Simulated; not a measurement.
# O on a Si(100) slab cut from the P6_3/mmc phase: a line through an energy map, part 4 of 4

Aim: follow the energy of O on a Si(100) slab cut from the P6_3/mmc phase (8 atoms of substrate and one adsorbate in a 1 × 1 cell) along one coordinate, position of O9 along the second surface vector, from above Si7, with the other held at position of O9 along the first surface vector, from above Si7 = 0.167.

DFT PBE, scalar-relativistic, plane waves, PAW. The steps go on from the part before.

## Step 9: Grid point (1/6, 5/6) of the map's two axes

input.yaml

```yaml
crystal:
  lattice:
    - [3.8510821816, 0.0, 0.0]
    - [0.0, 6.3646812169, 0.0]
    - [0.0, 0.0, 19.7525434844]
  atoms:
    - { symbol: Si, position: [0.0, 0.9370679252, 0.2025055661] }
    - { symbol: Si, position: [0.0, 0.5629320748, 0.2025055661] }
    - { symbol: Si, position: [0.5, 0.4370679252, 0.2587875162] }
    - { symbol: Si, position: [0.5, 0.0629320748, 0.2587875162] }
    - { symbol: Si, position: [0.5, 0.9333044677, 0.3720589469] }
    - { symbol: Si, position: [0.5, 0.5666955323, 0.3720589469] }
    - { symbol: Si, position: [0.0, 0.4259907537, 0.4177964975] }
    - { symbol: Si, position: [0.0, 0.0740092463, 0.4177964975] }
    - { symbol: O, position: [0.1666666667, 1.2593240871, 0.4732364342], spin: 2.0 }
basis:
  ecutwfc: 420
kpoints:
  mp_grid: { grid: [7, 4, 1] }
hamiltonian:
  xc: pbe
  pseudopotentials: { kind: paw, paw: { folder: soft_1 } }
scf:
  occupations: { method: gaussian, width: 0.05 }
output:
  forces: true
  eigenvalues: true
  populations: true
magnetization:
  spin_polarized: true
relax:
  adjacent_minimum: "off"
  f_tol: 0.025
  max_steps: 16
  constraints: [{ sites: [0, 1, 2, 3, 4, 5, 6, 7] }, { sites: [8], fix: xy }]
efield:
  axis: 3
  dipole_correction: true
  ramp_width: 0.04
```

Launch:

```console
$ dft run input.yaml --threads 2 --pin off --max-ram 6144MiB --backend cpu --events-out ev --progress --plain --runs-dir out
```

The program printed:

```text
Warning: RAYON_NUM_THREADS=2 ignored (pool sized by the plan → 2); use --threads N
Engine: dft, x86_64-unknown-linux-gnu
Pseudopotentials: kind: paw
Pseudopotential: Si, paw, valence charge 4, recommended cutoff 420 eV (normal), <dir>
Pseudopotential: O, paw, valence charge 6, recommended cutoff 420 eV (normal), <dir>
Functional definition: PBE
  parameter kappa = 0.804
  parameter beta = 0.06672455060314922
  exchange = pbe_x(kappa = kappa, mu = beta*pi^2/3)
  correlation = pbe_c(beta = beta)
Crystal: 9 atoms, lattice volume = 484.153 Å³
Basis set: ecut = 420 eV, 9523 PW (Γ), exchange–correlation on 54×90×270 points (8 copies of the dense FFT grid, shifted against one another)
Bands: 29, of which v1, the nominal top of the filled ones, is band 19 counted from 1 (18 counted from 0)
Symmetry: 1 space group operations
k-points: 15 of 28 (time reversal used)
Non-local potential: Si, projectors of the file, l = 0: 2, l = 1: 2, l = 2: 1
Non-local potential: O, projectors of the file, l = 0: 2, l = 1: 2, l = 2: 1
PAW form: soft (Blöchl's): semilocal exchange-correlation on the pseudo side does not see the compensation charge
PAW one-centre angular grid: Si, 110 points (default); XC on 64 Gauss nodes
PAW one-centre angular grid: O, 110 points (default); XC on 64 Gauss nodes
Initial density: superposition of atomic densities (neutral atoms: chi_scale 0, normalization atom)
Starting moments: Σ|m| = 2 μB on 1 of 9 sites
Initial wavefunctions: pseudopotential atomic-orbital guess
Functional: x = pbe(κ = 0.804, μ = 0.2195149727645171), c = pbe(β = 0.06672455060314922)
SCF iter   1: F=—  HF=-5651.272125 eV  |F-HF|=—  |Δ(HF+E_count)|=         —  Δρ=4.24e-2 (↑1.72e-2 ↓4.24e-2)  dr2=1.04e1  dr2_m=2.69e0  M=0.071 μB ∫|m|=0.453 μB  β_m=0.30  ethr=3.10e-3  p=0.000 e·Å  D=1.17e-7 V/Å  ΔV_dip=-0.00 eV  dr2_dipole=2.47e-1  V_vac-E_F(+/−)=6.33/6.33 eV  ⟨swp⟩=12.4  Hψ=6885  notcnv=0  defer=3
efield: sawtooth ramp at fractional position 0.8179 (placed from the atoms, in the widest stretch of the axis that holds none; the zero of the levels goes with the place), width 0.0400; the density the first Hamiltonian is built on has a dipole p = 0.000 e·Å; the dipole correction subtracts the counter field D = 1.17e-7 V/Å, which shifts the + side's vacuum level by -0.00 eV against the − side's; the planar-averaged density in the ramp window peaks in size at 2.6e-7 e/Å³
preconditioner: auto → Resta (q_TF=auto, 1.785 Å⁻¹)  ε∞=2.5  [insulator: Δε(μ)=0.128 eV  Ē_g=8.230 eV  σ=0.050 eV  W_gap=0.93  n_scr=38 (ndim 8)  ℏωp=10.1 eV  f_vac=0.547  D(μ)=0.25/eV (n_scr^D=0)  ε∞_Penn≈2.5  vacuum switching on, ρ_ref=4.9e-3 e/Å³]
spin=Collinear: Resta preconditioning applied to the charge; magnetization (m = ρ↑ − ρ↓) channel mixes plain (no charge-response kernel on spin).
SCF iter   2: F=—  HF=-5649.972517 eV  |F-HF|=—  |Δ(HF+E_count)|=    1.30e0  Δρ=2.00e-2 (↑1.92e-2 ↓2.00e-2)  dr2=3.36e0  dr2_m=1.28e0  M=0.252 μB ∫|m|=0.516 μB  β_m=0.30  ethr=3.10e-3  p=-0.150 e·Å  D=-5.59e-2 V/Å  ΔV_dip=1.10 eV  dr2_dipole=6.19e-1  V_vac-E_F(+/−)=6.41/5.30 eV  ⟨swp⟩=3.7  Hψ=2127  notcnv=0  defer=84  κ⁻¹=1.0e0(r=1)
preconditioner: auto → LDOS  [metal: Δε(μ)=0.042 eV  Ē_g=7.844 eV  σ=0.050 eV  W_gap=0.43  n_scr=38 (ndim 8)  ℏωp=10.1 eV  f_vac=0.551  D(μ)=3.15/eV (n_scr^D=12)]
spin=Collinear: LDOS preconditioning applied to the charge; magnetization (m = ρ↑ − ρ↓) channel mixes plain (no charge-response kernel on spin).
SCF iter   3: F=—  HF=-5649.859992 eV  |F-HF|=—  |Δ(HF+E_count)|=   1.13e-1  Δρ=1.70e-2 (↑1.31e-2 ↓1.70e-2)  dr2=1.14e0  dr2_m=7.80e-1  M=0.084 μB ∫|m|=0.364 μB  β_m=0.30  ethr=3.10e-3  p=-0.039 e·Å  D=-1.47e-2 V/Å  ΔV_dip=0.29 eV  dr2_dipole=7.52e-3  V_vac-E_F(+/−)=5.61/5.32 eV  ⟨swp⟩=2.6  Hψ=1251  notcnv=0  defer=90  κ⁻¹=8.1e-2(r=2)
SCF iter   4: F=—  HF=-5649.776338 eV  |F-HF|=—  |Δ(HF+E_count)|=   8.37e-2  Δρ=1.17e-2 (↑1.17e-2 ↓8.79e-3)  dr2=1.74e-1  dr2_m=4.32e-1  M=0.108 μB ∫|m|=0.330 μB  β_m=0.30  ethr=2.99e-3  p=-0.009 e·Å  D=-3.31e-3 V/Å  ΔV_dip=0.07 eV  dr2_dipole=1.58e-2  V_vac-E_F(+/−)=4.95/4.89 eV  ⟨swp⟩=3.1  Hψ=1516  notcnv=0  defer=92  κ⁻¹=3.4e-3(r=3)
SCF iter   5: F=—  HF=-5649.845102 eV  |F-HF|=—  |Δ(HF+E_count)|=   6.88e-2  Δρ=8.79e-3 (↑6.53e-3 ↓8.79e-3)  dr2=5.50e-2  dr2_m=2.58e-1  M=0.061 μB ∫|m|=0.252 μB  β_m=0.30  ethr=4.59e-4  p=0.023 e·Å  D=8.62e-3 V/Å  ΔV_dip=-0.17 eV  dr2_dipole=8.92e-3  V_vac-E_F(+/−)=4.70/4.87 eV  ⟨swp⟩=3.3  Hψ=1777  notcnv=0  defer=92  κ⁻¹=5.2e-4(r=4)
SCF iter   6: F=—  HF=-5649.887873 eV  |F-HF|=—  |Δ(HF+E_count)|=   4.28e-2  Δρ=6.07e-3 (↑6.07e-3 ↓5.57e-3)  dr2=8.38e-3  dr2_m=1.50e-1  M=0.058 μB ∫|m|=0.215 μB  β_m=0.30  ethr=1.45e-4  p=0.007 e·Å  D=2.71e-3 V/Å  ΔV_dip=-0.05 eV  dr2_dipole=1.30e-3  V_vac-E_F(+/−)=4.71/4.76 eV  ⟨swp⟩=2.4  Hψ=1426  notcnv=0  defer=90  κ⁻¹=1.5e-4(r=5)
SCF iter   7: F=—  HF=-5649.915556 eV  |F-HF|=—  |Δ(HF+E_count)|=   2.77e-2  Δρ=4.69e-3 (↑4.27e-3 ↓4.69e-3)  dr2=1.69e-3  dr2_m=8.89e-2  M=0.051 μB ∫|m|=0.178 μB  β_m=0.30  ethr=2.20e-5  p=0.011 e·Å  D=4.19e-3 V/Å  ΔV_dip=-0.08 eV  dr2_dipole=1.39e-4  V_vac-E_F(+/−)=4.68/4.76 eV  ⟨swp⟩=1.6  Hψ=1307  notcnv=0  defer=90  κ⁻¹=2.7e-5(r=6)
SCF iter   8: F=—  HF=-5649.931641 eV  |F-HF|=—  |Δ(HF+E_count)|=   1.61e-2  Δρ=3.57e-3 (↑3.35e-3 ↓3.57e-3)  dr2=4.69e-4  dr2_m=5.31e-2  M=0.046 μB ∫|m|=0.150 μB  β_m=0.37  ethr=4.44e-6  p=0.009 e·Å  D=3.29e-3 V/Å  ΔV_dip=-0.07 eV  dr2_dipole=6.44e-5  V_vac-E_F(+/−)=4.68/4.74 eV  ⟨swp⟩=2.0  Hψ=1333  notcnv=0  defer=90
Mixer restart at iter 8: flushing history
spin-set hold released at iteration 8 (site moments contracting): the magnetisation degrees of freedom join the quasi-Newton model from the next iteration; the mixer history was flushed
SCF iter   9: F=—  HF=-5649.942451 eV  |F-HF|=—  |Δ(HF+E_count)|=   1.08e-2  Δρ=2.53e-3 (↑2.40e-3 ↓2.53e-3)  dr2=2.30e-4  dr2_m=2.70e-2  M=0.042 μB ∫|m|=0.123 μB  β_m=0.65  ethr=1.23e-6  p=0.008 e·Å  D=2.98e-3 V/Å  ΔV_dip=-0.06 eV  dr2_dipole=3.70e-5  V_vac-E_F(+/−)=4.68/4.74 eV  ⟨swp⟩=2.7  Hψ=1432  notcnv=0  defer=90
density mixer auto → msr1: a metal under ldos (density of states about μ 0.60 of a free-electron gas's, 38 screened modes)
SCF iter  10: F=—  HF=-5649.954935 eV  |F-HF|=—  |Δ(HF+E_count)|=   1.25e-2  Δρ=1.41e-4 (↑1.41e-4 ↓1.34e-4)  dr2=1.56e-5  dr2_m=8.25e-5  M=0.027 μB ∫|m|=0.044 μB  β_m=0.82  ethr=6.06e-7  p=0.005 e·Å  D=1.78e-3 V/Å  ΔV_dip=-0.04 eV  dr2_dipole=2.78e-6  V_vac-E_F(+/−)=4.68/4.72 eV  ⟨swp⟩=4.0  Hψ=2118  notcnv=0  defer=90
SCF iter  11: F=—  HF=-5649.955313 eV  |F-HF|=—  |Δ(HF+E_count)|=   3.78e-4  Δρ=4.35e-5 (↑4.19e-5 ↓4.35e-5)  dr2=4.16e-6  dr2_m=7.72e-6  M=0.023 μB ∫|m|=0.030 μB  β_m=0.91  ethr=4.10e-8  p=0.005 e·Å  D=1.79e-3 V/Å  ΔV_dip=-0.04 eV  dr2_dipole=4.85e-8  V_vac-E_F(+/−)=4.68/4.72 eV  ⟨swp⟩=18.4  Hψ=7022  notcnv=0
SCF iter  12: F=—  HF=-5649.955337 eV  |F-HF|=—  |Δ(HF+E_count)|=   2.41e-5  Δρ=1.87e-5 (↑1.67e-5 ↓1.87e-5)  dr2=4.22e-6  dr2_m=1.10e-6  M=0.019 μB ∫|m|=0.023 μB  β_m=0.82  ethr=1.09e-8  p=0.005 e·Å  D=1.70e-3 V/Å  ΔV_dip=-0.03 eV  dr2_dipole=1.22e-7  V_vac-E_F(+/−)=4.68/4.71 eV  ⟨swp⟩=8.7  Hψ=4416  notcnv=0
SCF iter  13: F=—  HF=-5649.955339 eV  |F-HF|=—  |Δ(HF+E_count)|=   2.12e-6  Δρ=1.36e-5 (↑1.30e-5 ↓1.36e-5)  dr2=4.19e-7  dr2_m=7.66e-7  M=0.018 μB ∫|m|=0.021 μB  β_m=0.91  ethr=1.09e-8  p=0.005 e·Å  D=1.71e-3 V/Å  ΔV_dip=-0.03 eV  dr2_dipole=2.46e-8  V_vac-E_F(+/−)=4.68/4.71 eV  ⟨swp⟩=6.7  Hψ=3685  notcnv=0
SCF iter  14: F=—  HF=-5649.955343 eV  |F-HF|=—  |Δ(HF+E_count)|=   4.29e-6  Δρ=1.07e-5 (↑1.00e-5 ↓1.07e-5)  dr2=2.72e-7  dr2_m=4.64e-7  M=0.015 μB ∫|m|=0.018 μB  β_m=0.95  ethr=1.10e-9  p=0.005 e·Å  D=1.72e-3 V/Å  ΔV_dip=-0.03 eV  dr2_dipole=3.43e-8  V_vac-E_F(+/−)=4.68/4.71 eV  ⟨swp⟩=6.5  Hψ=3582  notcnv=0
SCF iter  15: F=—  HF=-5649.955348 eV  |F-HF|=—  |Δ(HF+E_count)|=   4.84e-6  Δρ=7.74e-6 (↑7.74e-6 ↓6.81e-6)  dr2=1.17e-7  dr2_m=2.26e-7  M=0.011 μB ∫|m|=0.013 μB  β_m=0.98  ethr=7.15e-10  p=0.005 e·Å  D=1.70e-3 V/Å  ΔV_dip=-0.03 eV  dr2_dipole=7.89e-9  V_vac-E_F(+/−)=4.68/4.71 eV  ⟨swp⟩=6.8  Hψ=3784  notcnv=0
SCF iter  16: F=—  HF=-5649.955351 eV  |F-HF|=—  |Δ(HF+E_count)|=   2.69e-6  Δρ=5.16e-6 (↑5.16e-6 ↓4.99e-6)  dr2=1.64e-7  dr2_m=9.78e-8  M=0.007 μB ∫|m|=0.008 μB  β_m=0.99  ethr=3.09e-10  p=0.005 e·Å  D=1.72e-3 V/Å  ΔV_dip=-0.03 eV  dr2_dipole=1.45e-8  V_vac-E_F(+/−)=4.68/4.71 eV  ⟨swp⟩=6.6  Hψ=3700  notcnv=0
SCF iter  17: F=—  HF=-5649.955353 eV  |F-HF|=—  |Δ(HF+E_count)|=   1.77e-6  Δρ=2.41e-6 (↑2.41e-6 ↓2.25e-6)  dr2=7.07e-8  dr2_m=1.80e-8  M=0.002 μB ∫|m|=0.003 μB  β_m=0.93  ethr=3.09e-10  p=0.005 e·Å  D=1.71e-3 V/Å  ΔV_dip=-0.03 eV  dr2_dipole=2.54e-10  V_vac-E_F(+/−)=4.68/4.71 eV  ⟨swp⟩=6.9  Hψ=3786  notcnv=0
SCF iter  18: F=—  HF=-5649.955353 eV  |F-HF|=—  |Δ(HF+E_count)|=   2.03e-7  Δρ=1.28e-6 (↑1.24e-6 ↓1.28e-6)  dr2=1.85e-8  dr2_m=5.99e-9  M=0.001 μB ∫|m|=0.002 μB  β_m=0.88  ethr=1.86e-10  p=0.005 e·Å  D=1.71e-3 V/Å  ΔV_dip=-0.03 eV  dr2_dipole=9.58e-10  V_vac-E_F(+/−)=4.68/4.71 eV  ⟨swp⟩=5.5  Hψ=2995  notcnv=0
SCF iter  19: F=-5649.955353 eV  HF=-5649.955353 eV  |F-HF|=1.03e-8  |Δ(HF+E_count)|=   3.20e-8  Δρ=9.75e-7 (↑9.75e-7 ↓9.62e-7)  dr2=1.61e-9  dr2_m=4.08e-9  M=0.000 μB ∫|m|=0.001 μB  ethr=4.88e-11  p=0.005 e·Å  D=1.71e-3 V/Å  ΔV_dip=-0.03 eV  dr2_dipole=1.70e-10  V_vac-E_F(+/−)=4.68/4.71 eV  ⟨swp⟩=3.9  Hψ=1866  notcnv=0
WARN: the starting moments were not kept: the SCF closed with an absolute magnetisation of 1.2e-3 μB, where they sum to 2 μB in size (1 site). That is at most 0.1 of that sum. Measured as dr2_m measures the in/out step, that magnetisation stands 1.0e-7 eV from none, at or under the dr2_threshold of 1.6e-5 eV: it is no larger than a step whose dr2_m would equal this threshold. The system may hold no moment; this SCF shows only that its start led to no more than that. To try another start: raise the starting moments (crystal.atoms[].spin, magnetization.per_species, magnetization.initial_magnetization, or on a non-collinear deck that types none of these the spinor_matrix: blocks that start its atoms; where the total moment is fixed, keep their sum and leave initial_magnetization as it is; typed ones take the place of any that the run laid by itself, positive ones on a crystal's lanthanoids without a Hubbard term where scf.initial_density.shell_occupations: [] is typed) or, if the notice of its spin-set hold's release reads "site moments contracting" or "site moments show no strong build", lengthen the hold (scf.mixing.spin_hold: { on: { confirm: 4 } }). Each may lead to a state that holds a moment. A second SCF, from the converged charge density, with the starting moments and any scf.initial_density.shell_occupations laid on it anew, would have followed, and was not run: the deck does not ask for one (magnetization.retry_lost_moments is false, the default). To let it run, set magnetization.retry_lost_moments: true and run the deck again, where that key's refused combinations let it; where memory then withholds it, that run's warning says so.
SCF 1 converged in 19 iterations: F = -5649.955353 eV  dr2 = 1.61e-9
relax step   1: F+E_penalty+E_count = -5649.95535297 eV  Δ(F+E_penalty+E_count) = +0.000e0 eV  max|allowed force component| = 2.168e0 eV/Å  Δτ_max = 0.0000 Å  (19 SCF iters, dr2 threshold 1.56e-5 eV, accepted)
[... 16 lines left out ...]
relax step   2: F+E_penalty+E_count = -5650.02103509 eV  Δ(F+E_penalty+E_count) = -6.568e-2 eV  max|allowed force component| = 1.358e0 eV/Å  Δτ_max = 0.0373 Å  (6 SCF iters, dr2 threshold 1.00e-4 eV, accepted)
[... 12 lines left out ...]
relax step   3: F+E_penalty+E_count = -5650.06727864 eV  Δ(F+E_penalty+E_count) = -4.624e-2 eV  max|allowed force component| = 8.948e-2 eV/Å  Δτ_max = 0.0650 Å  (6 SCF iters, dr2 threshold 1.00e-4 eV, accepted)
[... 19 lines left out ...]
relax step   4: F+E_penalty+E_count = -5650.06751929 eV  Δ(F+E_penalty+E_count) = -2.406e-4 eV  max|allowed force component| = 4.972e-4 eV/Å  Δτ_max = 0.0051 Å  (10 SCF iters, accepted)
SCF converged after 10 iterations
Stability not checked: this state was not tested for a lower state beside it, because the mixer in use, unlike msr1, does not test its closes by its own steps (another_mixer; see scf.mixing.algorithm and scf.lower_state_search)
Magnetization: -0.0001 μB (19.0000 up, 19.0000 down)
Absolute magnetization: 0.0001 μB (∫|ρ↑−ρ↓|, with the PAW one-centre terms)
Spin contamination: 0.0000 ħ² per cell (⟨S²⟩ above its minimum at these occupations)
Per-site moments (μB) at R_I (Å): [(-7.650887138293298e-6, 0.9748753802958332), (-1.968856582640699e-5, 0.9748753802958332), (-3.4673798588149457e-6, 0.9748753802958332), (-2.7989325587379285e-6, 0.9748753802958332), (9.482993270618153e-7, 0.9519632596244569), (-8.842191137426113e-7, 0.9519632596244569), (-3.9460280908761203e-7, 0.7124686930416195), (-3.311732281702314e-7, 0.743542374304362), (-3.0906903335838267e-6, 0.7124686930416195)]
Free energy (F): -5650.067519 eV
Harris-Foulkes:  -5650.067519 eV  (|F-HF|=6.28e-11)
Internal energy: -5650.064245 eV  (E = F + TS)
E sigma→0 (E₀):  -5650.065882 eV
Entropy (-TS):   -0.003274 eV (-0.364 meV/atom)
Fermi energy:    -1.016834 eV
Dipole field:    D = -0.017529 V/Å  (p = -0.046900 e·Å, saw-weighted, corrected)
Work function:   Φ+ = 5.0720 eV   Φ− = 4.7258 eV
Levels:          The Fermi level and band energies are counted from a zero that moves with the ramp; work functions are not
--- Per-component energies (eV) ---
  E_band       = -254.639997
  E_kinetic    = 488.535868
  E_local      = -8118.086777  (includes V_loc(G=0)·N_el)
  E_nonlocal   = 233.251690
  E_hartree    = 3831.816240
  E_xc         = -519.198294
  E_vxc        = -467.662302  (∫ρ·V_xc dr)
  E_paw        = -4253.613260  (= ΣΔE_a)
  E_vpaw       = -54.327662  (= ΣTr[D̂ρ^β])
  E_aug_tail   = 0.001053  (compensation charges beyond the density's cutoff)
  E_efield     = 0.000411  (sawtooth field / dipole correction)
  E_vefield    = 0.015411  (∫n·V_field dr)
  E_ewald      = 2687.228824
  E_smearing   = -0.003274  (= −TS)
  E_closure    = 0.000000  (closes the sum)
  Σ components = -5650.067519   (vs F -5650.067519, Δ=0.00e0)
--- Forces (eV/Å), atoms counted from 1 ---
  atom   1  Si     0.05168175    -0.82782339     0.65023323
  atom   2  Si     0.04954078     0.84215382     0.65781227
  atom   3  Si     0.06906944     0.04694699    -0.54753757
  atom   4  Si     0.06766406    -0.03720965    -0.57368135
  atom   5  Si    -0.30519492    -0.15469693     0.02844546
  atom   6  Si    -0.29983689     0.22442335    -0.04972291
  atom   7  Si     0.95236134     0.10393004    -0.32785121
  atom   8  Si     1.13590968     0.36708692     0.16180418
  atom   9  O     -1.72119503    -0.56481101     0.00049724
  max |Σ_I F_I| component: 6.72e-7 eV/Å
--- Band table (eV; the first three rows and the last of 30) ---
  k-point 0 ↑: bands = ["-20.9556", "-12.4546", "-11.1328", "-10.5068", "-9.1836", "-8.2107", "-7.8103", "-6.8429", "-5.5183", "-5.3604", "-4.8858", "-4.2108", "-3.3384", "-2.7219", "-2.5383", "-2.1590", "-2.0161", "-1.2220", "-0.6289", "-0.3822", "-0.1461", "0.4984", "0.9692", "1.4422", "1.8996", "2.1171", "2.3416", "2.5256", "2.7634"]
[... 3 lines left out ...]
--- Relaxed structure (4 steps of the walk, 4 accepted, 0 SCFs on fresh bases) ---
  F+E_penalty+E_count = -5650.06751929 eV   max|allowed force component| = 4.972e-4 eV/Å
  atoms:
    - { symbol: Si, position: [0.0, 0.9370679252, 0.2025055661] }
    - { symbol: Si, position: [0.0, 0.5629320748, 0.2025055661] }
    - { symbol: Si, position: [0.5, 0.43706792520000004, 0.2587875162] }
    - { symbol: Si, position: [0.5, 0.0629320748, 0.2587875162] }
    - { symbol: Si, position: [0.5, 0.9333044677, 0.3720589469] }
    - { symbol: Si, position: [0.5, 0.5666955323, 0.3720589469] }
    - { symbol: Si, position: [0.0, 0.42599075370000006, 0.4177964975] }
    - { symbol: Si, position: [0.0, 0.0740092463, 0.4177964975] }
    - { symbol: O, position: [0.1666666667, 1.2593240871, 0.47867432065008797] }
--- Löwdin populations: 9 sites ---
  site symbol       q [e]    m [muB]
     0     Si      3.9924    -0.0000
     1     Si      3.9891    -0.0001
     2     Si      3.9187    -0.0000
     3     Si      3.9181    -0.0000
     4     Si      3.9739     0.0000
     5     Si      3.9874    -0.0000
     6     Si      3.4838    -0.0000
     7     Si      3.5443    -0.0000
     8      O      6.6577    -0.0000
  spilling = 0.014067 (of n_electrons = 38.000000)
```

It took 37 s on 2 threads of AMD EPYC 9B45 (Zen 5), shared host; peak memory 0.85 GiB.

Relaxation path:

| step | energy from step 1 (eV/cell) | largest force component (eV/Å) |
| --- | --- | --- |
| 1 | 0.0000 | 2.1684 |
| 2 | -0.0657 | 1.3576 |
| 3 | -0.1119 | 0.0895 |
| 4 | -0.1122 | 0.0005 |

Step 1 is the start.

Read from this run: work function 5.07 eV (top face), 4.73 eV (bottom face); dipole along +c -0.047 e·Å per cell.

## Step 10: What came out

What follows sums up all 4 parts.

| position of O9 along the second surface vector, from above Si7 | step | energy (eV) | slope (eV per unit fraction) | band gap on the k-mesh (eV) | magnetic moment (μB per cell) | height above the surface (Å) |
| --- | --- | --- | --- | --- | --- | --- |
| 0.000 | 3 | 1.21 | 0.7 | 0.000 | 0.22 | 1.48 |
| 0.167 | 4 | 0.83 | −1.4 | 0.000 | 0.00 | 1.01 |
| 0.333 | 5 | 2.10 | −4.2 | 0.102 | 0.00 | 0.42 |
| 0.500 | 6 | 0.87 | 2.3 | 0.000 | 0.00 | 1.11 |
| 0.667 | 7 | 1.18 | −2.4 | 0.000 | 0.13 | 1.48 |
| 0.833 | 9 | 0.00 | 3.6 | 0.000 | 0.00 | 1.20 |

Energies count from the lowest point of the line. Slopes come from the forces (and the stress, where the cell changes), not from differences of energies.

```csv
run,outcome
"step 8, run with ecutrho_ratio 12 (against step 7)",0.0 meV/atom
```

What this shows: The lowest point of the line is at 0.833. The line crosses 3 dips; the next, at 0.167, lies 0.83 eV higher. The highest point computed, at 0.333, lies 2.10 eV above the lowest. The gap on the mesh reads zero on part of the line; semilocal functionals close small gaps early. This is one cut through a surface in two coordinates; the map's lowest point lies off it. The gap on the mesh closes on part of the grid.
